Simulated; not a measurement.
# GaN₂ (quartet): CAM-B3LYP, wB97M-V, B2PLYP, RPA-PBE over vertical spin and charge gaps and displaced geometries, cc-pVDZ, part 2 of 3

Gaussian basis; cc-pVDZ, all electrons in the functionals, frozen cores in the correlation of double hybrids and RPA. Earlier steps stand in the parts before.

## Step 10: wB97M-V, charge 1, quintet

The input, in.yaml:

```yaml
crystal:
  periodic: [false, false, false]
  atoms:
    - {symbol: N, position_ang: [0.000000, 0.000000, 1.806600]}
    - {symbol: Ga, position_ang: [0.000000, 0.000000, 0.000000]}
    - {symbol: N, position_ang: [0.000000, 0.000000, -1.806600]}
basis:
  gaussian: {orbitals: cc-pVDZ}
total_charge: 1
magnetization: {spin_polarized: true, initial_magnetization: 4}
hamiltonian: {xc: {name: wB97M-V}}
output: {orbitals: {seedname: orbitals}}
```

Launch:

```bash
$ dft run in.yaml --threads 1 --pin off --events-out ev --progress --plain --max-ram 2393MiB
```

Log, cut to the lines that bear on the results:

```text
Functional definition: wB97M-V
  name "wB97M-V"
  cite "Mardirossian & Head-Gordon, J. Chem. Phys. 144, 214110 (2016) doi:10.1063/1.4952647"
  cite "Becke, J. Chem. Phys. 107, 8554 (1997) doi:10.1063/1.475007"
  cite "Vydrov & Van Voorhis, J. Chem. Phys. 133, 244103 (2010) doi:10.1063/1.3521275"
  # Of w^i u^j: cxij and so on, Table III.
[...]
  gx(w, u) = 1 - cx + cx01*u + cx10*w
[...]
596 factors; integrals over basis functions are off by at most 2.9e-4 eV
140 factors; integrals over basis functions are off by at most 7.4e-6 eV
[...]
mean field -55337.88868658 eV, -2033.6298998638 hartree, gradient 3.9e-5 eV, S^2 6.010761; 1 other end points of the search recorded, 0 dependent functions left out
reference -55337.88872460 eV, -2033.6299012610 hartree; 24, 20 occupied and 31, 35 virtual orbitals, 596 factors
Total energy: -55337.88872460 eV, -2033.6299012610 hartree
```

Wall time 9.5 s (1 thread of Arm Neoverse V1, shared host).

From the report: ⟨S²⟩ of the determinant 6.011 (pure quintet: 6.00).

From charge 0, quartet: +199.0 kcal/mol.

## Step 11: wB97M-V, displaced geometry v1

The input, in.yaml:

```yaml
crystal:
  periodic: [false, false, false]
  atoms:
    - {symbol: N, position_ang: [-0.015433, -0.009008, 1.828240]}
    - {symbol: Ga, position_ang: [-0.016266, -0.025151, 0.010487]}
    - {symbol: N, position_ang: [0.031698, 0.034159, -1.838727]}
basis:
  gaussian: {orbitals: cc-pVDZ}
magnetization: {spin_polarized: true, initial_magnetization: 3}
hamiltonian: {xc: {name: wB97M-V}}
output: {orbitals: {seedname: orbitals}}
```

Same command.

Log, cut to the lines that bear on the results:

```text
Functional definition: wB97M-V
  name "wB97M-V"
  cite "Mardirossian & Head-Gordon, J. Chem. Phys. 144, 214110 (2016) doi:10.1063/1.4952647"
  cite "Becke, J. Chem. Phys. 107, 8554 (1997) doi:10.1063/1.475007"
  cite "Vydrov & Van Voorhis, J. Chem. Phys. 133, 244103 (2010) doi:10.1063/1.3521275"
  # Of w^i u^j: cxij and so on, Table III.
[...]
  gx(w, u) = 1 - cx + cx01*u + cx10*w
[...]
596 factors; integrals over basis functions are off by at most 3.2e-4 eV
141 factors; integrals over basis functions are off by at most 7.7e-6 eV
[...]
mean field -55346.50490963 eV, -2033.9465402204 hartree, gradient 5.0e-6 eV, S^2 3.909648; 6 other end points of the search recorded, 0 dependent functions left out
reference -55346.50494630 eV, -2033.9465415681 hartree; 24, 21 occupied and 31, 34 virtual orbitals, 596 factors
Total energy: -55346.50494630 eV, -2033.9465415681 hartree
```

Run time: 2.2 min. Hardware: 1 thread of Arm Neoverse V1, shared host; peak memory 0.25 GiB.

From the report: ⟨S²⟩ of the determinant 3.910 (pure quartet: 3.75).

From charge 0, quartet: +0.3 kcal/mol.

## Step 12: wB97M-V, displaced geometry v2

The input, in.yaml:

```yaml
crystal:
  periodic: [false, false, false]
  atoms:
    - {symbol: N, position_ang: [0.084376, 0.005225, 1.801598]}
    - {symbol: Ga, position_ang: [-0.080498, 0.013599, 0.006591]}
    - {symbol: N, position_ang: [-0.003878, -0.018825, -1.808189]}
basis:
  gaussian: {orbitals: cc-pVDZ}
magnetization: {spin_polarized: true, initial_magnetization: 3}
hamiltonian: {xc: {name: wB97M-V}}
output: {forces: true, orbitals: {seedname: orbitals}}
```

Same command.

Log:

```text
Functional definition: wB97M-V
  name "wB97M-V"
  cite "Mardirossian & Head-Gordon, J. Chem. Phys. 144, 214110 (2016) doi:10.1063/1.4952647"
  cite "Becke, J. Chem. Phys. 107, 8554 (1997) doi:10.1063/1.475007"
  cite "Vydrov & Van Voorhis, J. Chem. Phys. 133, 244103 (2010) doi:10.1063/1.3521275"
  # Of w^i u^j: cxij and so on, Table III.
  parameter omega = 0.3/bohr
  parameter cx = 0.15
  parameter cx01 = 1.007
  parameter cx10 = 0.259
  parameter css00 = 0.443
  parameter css04 = -1.437
  parameter css10 = -4.535
  parameter css20 = -3.390
  parameter css43 = 4.278
  parameter cos00 = 1.000
  parameter cos10 = 1.358
  parameter cos20 = 2.924
  parameter cos21 = -8.812
  parameter cos60 = -1.390
  parameter cos61 = 9.142
  parameter b = 6.0
  parameter c = 0.01
  gx(w, u) = 1 - cx + cx01*u + cx10*w
  gss(w, u) = css00 + css04*u^4 + css10*w + css20*w^2 + css43*w^4*u^3
  gos(w, u) = cos00 + cos10*w + (cos20 + cos21*u)*w^2 + (cos60 + cos61*u)*w^6
  exchange = spin_sum(e_x_unif_sr(omega)*gx(b97_w, b97_u_x)) + cx*exact_x_sr(omega) + exact_x_lr(omega)
  correlation = spin_sum(e_c_pw_mod_same_spin*gss(b97_w, b97_u_same))
      + integral(e_c_pw_mod_opposite_spin*gos(b97_w_opposite, b97_u_opposite)) + vv10(b, c)
596 factors; integrals over basis functions are off by at most 2.9e-4 eV
141 factors; integrals over basis functions are off by at most 7.1e-6 eV
mean field evaluation 1: about -55343.2650 eV, gradient 2.3e1 eV
mean field evaluation 2: about -55343.6439 eV, gradient 2.4e1 eV
mean field evaluation 4: about -55346.4256 eV, gradient 2.2e0 eV
mean field evaluation 8: about -55346.5062 eV, gradient 5.5e-2 eV
mean field evaluation 16: about -55346.5063 eV, gradient 3.4e-4 eV
mean field evaluation 32: about -55346.5069 eV, gradient 1.9e-2 eV
mean field evaluation 64: about -55346.5112 eV, gradient 6.9e-3 eV
mean field -55346.51142545 eV, -2033.9467796725 hartree, gradient 1.8e-9 eV, S^2 3.909287; 6 other end points of the search recorded, 0 dependent functions left out
the calculation of the forces begins
reference -55346.51146253 eV, -2033.9467810351 hartree; 24, 21 occupied and 31, 34 virtual orbitals, 596 factors
Total energy: -55346.51146253 eV, -2033.9467810351 hartree
Atom 0 at     0.084376     0.005225     1.801598 Å, force    -0.063207     0.010960     0.031313 eV/Å
Atom 1 at    -0.080498     0.013599     0.006591 Å, force     0.128834    -0.022056    -0.037568 eV/Å
Atom 2 at    -0.003878    -0.018825    -1.808189 Å, force    -0.065627     0.011097     0.006255 eV/Å
Dipole moment:    -0.044796     0.007068    -0.042695 e Å
```

Wall time 92 s (1 thread of Arm Neoverse V1, shared host); peak memory 0.25 GiB.

From the report: ⟨S²⟩ of the determinant 3.909 (pure quartet: 3.75).

From charge 0, quartet: +0.2 kcal/mol.

## Step 13: B2PLYP, charge 0, quartet

The input, in.yaml:

```yaml
crystal:
  periodic: [false, false, false]
  atoms:
    - {symbol: N, position_ang: [0.000000, 0.000000, 1.806600]}
    - {symbol: Ga, position_ang: [0.000000, 0.000000, 0.000000]}
    - {symbol: N, position_ang: [0.000000, 0.000000, -1.806600]}
basis:
  gaussian: {orbitals: cc-pVDZ}
magnetization: {spin_polarized: true, initial_magnetization: 3}
hamiltonian: {xc: {name: B2PLYP}}
correlation: {electrons: outside_noble_gas}
```

Launched as before.

Log, cut to the lines that bear on the results:

```text
Functional definition: B2PLYP
  name "B2PLYP"
  cite "Grimme, J. Chem. Phys. 124, 034108 (2006) doi:10.1063/1.2148954"
  cite "Becke, Phys. Rev. A 38, 3098 (1988) doi:10.1103/PhysRevA.38.3098"
  cite "Lee, Yang & Parr, Phys. Rev. B 37, 785 (1988) doi:10.1103/PhysRevB.37.785"
[...]
596 factors; integrals over basis functions are off by at most 2.9e-4 eV
[...]
mean field -55333.60018366 eV, -2033.4723002884 hartree, gradient 1.6e-6 eV, S^2 4.012755; 6 other end points of the search recorded, 0 dependent functions left out
16 core orbitals not correlated: weight in the atoms' cores, before any rotation towards them, 0.839 or more for the frozen orbitals, at most 0.158 for the correlated occupied ones
reference -55333.60030882 eV, -2033.4723048877 hartree; 8, 5 occupied and 31, 34 virtual orbitals, 596 factors
second order -10.02678597 eV of doubles, -0.00000000 eV of singles
Total energy: -55336.30754103 eV, -2033.5717938364 hartree
```

Run time: 5.5 s. Hardware: 1 thread of Arm Neoverse V1, shared host.

From the report: ⟨S²⟩ of the determinant 4.013 (pure quartet: 3.75).

## Step 14: B2PLYP, charge 0, doublet

in.yaml, as its differences from that of step 13:

```diff
@@ -8,3 +8,3 @@
   gaussian: {orbitals: cc-pVDZ}
-magnetization: {spin_polarized: true, initial_magnetization: 3}
+magnetization: {spin_polarized: true, initial_magnetization: 1}
 hamiltonian: {xc: {name: B2PLYP}}
```

Launched as before.

Log, cut to the lines that bear on the results:

```text
Functional definition: B2PLYP
  name "B2PLYP"
  cite "Grimme, J. Chem. Phys. 124, 034108 (2006) doi:10.1063/1.2148954"
  cite "Becke, Phys. Rev. A 38, 3098 (1988) doi:10.1103/PhysRevA.38.3098"
  cite "Lee, Yang & Parr, Phys. Rev. B 37, 785 (1988) doi:10.1103/PhysRevB.37.785"
[...]
596 factors; integrals over basis functions are off by at most 2.9e-4 eV
[...]
mean field -55333.30225425 eV, -2033.4613515844 hartree, gradient 2.2e-6 eV, S^2 1.785122; 12 other end points of the search recorded, 0 dependent functions left out
16 core orbitals not correlated: weight in the atoms' cores, before any rotation towards them, 0.814 or more for the frozen orbitals, at most 0.162 for the correlated occupied ones
reference -55333.30237698 eV, -2033.4613560946 hartree; 7, 6 occupied and 32, 33 virtual orbitals, 596 factors
second order -10.80911516 eV of doubles, -0.00000000 eV of singles
Total energy: -55336.22083807 eV, -2033.5686075615 hartree
```

It took 19 s on 1 thread of Arm Neoverse V1, shared host.

From the report: ⟨S²⟩ of the determinant 1.785 (pure doublet: 0.75). The determinant is far from a pure spin state, so its energy mixes those of several spin states (harmless only where they are near-degenerate, as at dissociation).

From charge 0, quartet: +2.0 kcal/mol.

## Step 15: B2PLYP, charge 0, sextet

in.yaml, as its differences from that of step 14:

```diff
@@ -8,3 +8,3 @@
   gaussian: {orbitals: cc-pVDZ}
-magnetization: {spin_polarized: true, initial_magnetization: 1}
+magnetization: {spin_polarized: true, initial_magnetization: 5}
 hamiltonian: {xc: {name: B2PLYP}}
```

Same command.

Log, cut to the lines that bear on the results:

```text
Functional definition: B2PLYP
  name "B2PLYP"
  cite "Grimme, J. Chem. Phys. 124, 034108 (2006) doi:10.1063/1.2148954"
  cite "Becke, Phys. Rev. A 38, 3098 (1988) doi:10.1103/PhysRevA.38.3098"
  cite "Lee, Yang & Parr, Phys. Rev. B 37, 785 (1988) doi:10.1103/PhysRevB.37.785"
[...]
596 factors; integrals over basis functions are off by at most 2.9e-4 eV
[...]
mean field -55331.55777538 eV, -2033.3972431682 hartree, gradient 1.0e-6 eV, S^2 8.766569; 6 other end points of the search recorded, 0 dependent functions left out
16 core orbitals not correlated: weight in the atoms' cores, before any rotation towards them, 0.790 or more for the frozen orbitals, at most 0.205 for the correlated occupied ones
reference -55331.55789437 eV, -2033.3972475413 hartree; 9, 4 occupied and 30, 35 virtual orbitals, 596 factors
second order -8.00763368 eV of doubles, -0.00000000 eV of singles
Total energy: -55333.71995547 eV, -2033.4767018210 hartree
```

Run time: 6 s. Hardware: 1 thread of Arm Neoverse V1, shared host.

From the report: ⟨S²⟩ of the determinant 8.767 (pure sextet: 8.75).

From charge 0, quartet: +59.7 kcal/mol.

## Step 16: B2PLYP, charge 1, triplet

in.yaml, as its differences from that of step 15:

```diff
@@ -8,3 +8,4 @@
   gaussian: {orbitals: cc-pVDZ}
-magnetization: {spin_polarized: true, initial_magnetization: 5}
+total_charge: 1
+magnetization: {spin_polarized: true, initial_magnetization: 2}
 hamiltonian: {xc: {name: B2PLYP}}
```

Launched as before.

Log, cut to the lines that bear on the results:

```text
Functional definition: B2PLYP
  name "B2PLYP"
  cite "Grimme, J. Chem. Phys. 124, 034108 (2006) doi:10.1063/1.2148954"
  cite "Becke, Phys. Rev. A 38, 3098 (1988) doi:10.1103/PhysRevA.38.3098"
  cite "Lee, Yang & Parr, Phys. Rev. B 37, 785 (1988) doi:10.1103/PhysRevB.37.785"
[...]
596 factors; integrals over basis functions are off by at most 2.9e-4 eV
[...]
mean field -55324.94001986 eV, -2033.1540451385 hartree, gradient 1.6e-6 eV, S^2 3.008928; 9 other end points of the search recorded, 0 dependent functions left out
16 core orbitals not correlated: weight in the atoms' cores, before any rotation towards them, 0.885 or more for the frozen orbitals, at most 0.070 for the correlated occupied ones
reference -55324.94014105 eV, -2033.1540495922 hartree; 7, 5 occupied and 32, 34 virtual orbitals, 596 factors
second order -7.88752573 eV of doubles, -0.00000000 eV of singles
Total energy: -55327.06977300 eV, -2033.2323121228 hartree
```

Wall time 14 s (1 thread of Arm Neoverse V1, shared host).

From the report: ⟨S²⟩ of the determinant 3.009 (pure triplet: 2.00). The determinant is far from a pure spin state, so its energy mixes those of several spin states (harmless only where they are near-degenerate, as at dissociation).

From charge 0, quartet: +213.0 kcal/mol.

## Step 17: B2PLYP, charge 1, quintet

in.yaml, as its differences from that of step 16:

```diff
@@ -9,3 +9,3 @@
 total_charge: 1
-magnetization: {spin_polarized: true, initial_magnetization: 2}
+magnetization: {spin_polarized: true, initial_magnetization: 4}
 hamiltonian: {xc: {name: B2PLYP}}
```

The command is unchanged.

Log, cut to the lines that bear on the results:

```text
Functional definition: B2PLYP
  name "B2PLYP"
  cite "Grimme, J. Chem. Phys. 124, 034108 (2006) doi:10.1063/1.2148954"
  cite "Becke, Phys. Rev. A 38, 3098 (1988) doi:10.1103/PhysRevA.38.3098"
  cite "Lee, Yang & Parr, Phys. Rev. B 37, 785 (1988) doi:10.1103/PhysRevB.37.785"
[...]
596 factors; integrals over basis functions are off by at most 2.9e-4 eV
[...]
mean field -55325.48956798 eV, -2033.1742406596 hartree, gradient 5.2e-6 eV, S^2 6.011593; 2 other end points of the search recorded, 0 dependent functions left out
16 core orbitals not correlated: weight in the atoms' cores, before any rotation towards them, 0.857 or more for the frozen orbitals, at most 0.138 for the correlated occupied ones
reference -55325.48968935 eV, -2033.1742451198 hartree; 8, 4 occupied and 31, 35 virtual orbitals, 596 factors
second order -7.81407897 eV of doubles, -0.00000000 eV of singles
Total energy: -55327.59949067 eV, -2033.2517788883 hartree
```

Wall time 3.1 s (1 thread of Arm Neoverse V1, shared host).

From the report: ⟨S²⟩ of the determinant 6.012 (pure quintet: 6.00).

From charge 0, quartet: +200.8 kcal/mol.

## Step 18: B2PLYP, displaced geometry v1

The input, in.yaml:

```yaml
crystal:
  periodic: [false, false, false]
  atoms:
    - {symbol: N, position_ang: [-0.015433, -0.009008, 1.828240]}
    - {symbol: Ga, position_ang: [-0.016266, -0.025151, 0.010487]}
    - {symbol: N, position_ang: [0.031698, 0.034159, -1.838727]}
basis:
  gaussian: {orbitals: cc-pVDZ}
magnetization: {spin_polarized: true, initial_magnetization: 3}
hamiltonian: {xc: {name: B2PLYP}}
correlation: {electrons: outside_noble_gas}
```

Launched as before.

Log, cut to the lines that bear on the results:

```text
Functional definition: B2PLYP
  name "B2PLYP"
  cite "Grimme, J. Chem. Phys. 124, 034108 (2006) doi:10.1063/1.2148954"
  cite "Becke, Phys. Rev. A 38, 3098 (1988) doi:10.1103/PhysRevA.38.3098"
  cite "Lee, Yang & Parr, Phys. Rev. B 37, 785 (1988) doi:10.1103/PhysRevB.37.785"
[...]
596 factors; integrals over basis functions are off by at most 3.2e-4 eV
[...]
mean field -55333.60451725 eV, -2033.4724595447 hartree, gradient 2.4e-10 eV, S^2 4.031859; 8 other end points of the search recorded, 0 dependent functions left out
16 core orbitals not correlated: weight in the atoms' cores, before any rotation towards them, 0.853 or more for the frozen orbitals, at most 0.139 for the correlated occupied ones
reference -55333.60464263 eV, -2033.4724641522 hartree; 8, 5 occupied and 31, 34 virtual orbitals, 596 factors
second order -10.05475164 eV of doubles, -0.00000000 eV of singles
Total energy: -55336.31942557 eV, -2033.5722305852 hartree
```

Wall time 30 s (1 thread of Arm Neoverse V1, shared host).

From the report: ⟨S²⟩ of the determinant 4.032 (pure quartet: 3.75).

From charge 0, quartet: -0.3 kcal/mol.

[end of part 2 of 3]
